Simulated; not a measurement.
**AlAsH+ (triplet): trial inputs and their diagnosis**

3 inputs are run for AlAsH+ (triplet) as typed; the log has to tell whether the result can be used and what must change.

The runs use an electronic-structure code, Gaussian basis; the settings change from run to run.

32 further runs of the same task are left out: 15 for a known fault of the program, 6 that didn't finish, 11 set aside as unsound or not needed.

## (1) The system

The geometry is a PBE0/def2-TZVP stationary point (not a proven minimum) of the parent state, kept for this charge and spin. No spin-orbit coupling is included. 

3 atoms, charge 1, spin multiplicity 3.

Atoms are counted from 1 here; the program's logs count them from 0.

Bond lengths: Al1–As2 2.494 Å, Al1–H3 1.616 Å. Angles: As2–Al1–H3 114.3°.

Geometry (Å):

```
Al    0.0000   -0.1175    1.8057
As    0.0000    0.0246   -0.6846
H     0.0000    1.3155    2.5524
```

## (2) Input 1

Contents of in.yaml:

```yaml
crystal:
  periodic: [false, false, false]
  atoms:
    - {symbol: Al, position_ang: [0.000000, -0.117481, 1.805728]}
    - {symbol: As, position_ang: [0.000000, 0.024611, -0.684636]}
    - {symbol: H, position_ang: [0.000000, 1.315495, 2.552431]}
basis:
  gaussian: {orbitals: cc-pVDZ}
total_charge: 1
magnetization: {spin_polarized: false, initial_magnetization: 2}
hamiltonian: {pseudopotentials: {relativity: none}}
correlation: {method: mp2, frozen_orbitals: {Al: 20}}
```

On the command line:

```bash
$ dft run in.yaml --threads 1 --pin off --events-out ev --progress --plain --max-ram 2393MiB
```

What it wrote:

```text
Functional definition: HF
  name "HF"
  cite "Fock, Z. Phys. 61, 126 (1930) doi:10.1007/BF01340294"
  parent pbe
  exchange = exact_x
  correlation = 0
Error: "frozen_orbitals" has no count for As
```

It took 0.03 s on 1 thread of Intel Xeon 6975P-C, shared host.

What is wrong: The run was refused. The frozen-orbital counts are incomplete or too large. To mend it, leave frozen_orbitals out, or give each element a count that its core has.

## (3) Input 2

Contents of in.yaml:

```yaml
crystal:
  periodic: [false, false, false]
  atoms:
    - {symbol: Al, position_ang: [0.000000, -0.117481, 1.805728]}
    - {symbol: As, position_ang: [0.000000, 0.024611, -0.684636]}
    - {symbol: H, position_ang: [0.000000, 1.315495, 2.552431]}
basis:
  gaussian: {orbitals: cc-pVDZ}
total_charge: 1
magnetization: {spin_polarized: false, initial_magnetization: 2}
correlation: {method: fic_mrcisd_q, electrons: outside_noble_gas, active_space: {window: {electrons: 2, orbitals: 1}}}
```

Same command.

What it wrote:

```text
Functional definition: HF
  name "HF"
  cite "Fock, Z. Phys. 61, 126 (1930) doi:10.1007/BF01340294"
  parent pbe
  exchange = exact_x
  correlation = 0
553 factors; integrals over basis functions are off by at most 1.0e-3 eV
mean field evaluation 1: about -67384.8109 eV, gradient 1.0e1 eV
mean field evaluation 2: about -67384.8129 eV, gradient 1.0e1 eV
mean field evaluation 4: about -67385.4759 eV, gradient 1.8e0 eV
mean field evaluation 8: about -67385.5039 eV, gradient 9.9e-4 eV
mean field -67385.50387254 eV, -2476.3715917808 hartree, gradient 2.5e-6 eV, S^2 2.000000; 0 other end points of the search recorded, 0 dependent functions left out
reference -67385.50387254 eV, -2476.3715917808 hartree; 24, 22 occupied and 26, 28 virtual orbitals, 553 factors
Error: 2 electrons in 1 orbitals form no window around the highest filled level of the reference
```

It took 0.48 s on 1 thread of Intel Xeon 6975P-C, shared host.

Diagnosis: The run stopped with an error. The active window can't be built from these electrons and orbitals. To mend it, choose counts that fit the spin, the electrons and the basis.

## (4) Input 3

Contents of in.yaml:

```yaml
crystal:
  periodic: [false, false, false]
  atoms:
    - {symbol: Al, position_ang: [0.000000, -0.117481, 1.805728]}
    - {symbol: As, position_ang: [0.000000, 0.024611, -0.684636]}
    - {symbol: H, position_ang: [0.000000, 1.315495, 2.552431]}
basis:
  gaussian: {orbitals: cc-pVDZ}
total_charge: 1
magnetization: {spin_polarized: false, initial_magnetization: 2}
correlation: {method: mp2, frozen_orbitals: {Al: 0}}
```

Launched as before.

What it wrote:

```text
Functional definition: HF
  name "HF"
  cite "Fock, Z. Phys. 61, 126 (1930) doi:10.1007/BF01340294"
  parent pbe
  exchange = exact_x
  correlation = 0
Error: "frozen_orbitals" has no count for As
```

Run time: 0.03 s. Hardware: 1 thread of Intel Xeon 6975P-C, shared host.

What is wrong: The run was refused. The frozen-orbital counts are incomplete or too large. Cure: leave frozen_orbitals out, or give each element a count that its core has.

## (5) Summary

```tsv
input	level	ended	cause	time
1	MP2 on ROHF/cc-pVDZ	refused	the frozen-orbital counts are incomplete or too large	0.03 s
2	MRCISD+Q(2,1)/cc-pVDZ	stopped by an error	the active window can't be built from these electrons and orbitals	0.48 s
3	MP2 on ROHF/cc-pVDZ	refused	the frozen-orbital counts are incomplete or too large	0.03 s
```

2 refused, 1 stopped by an error.
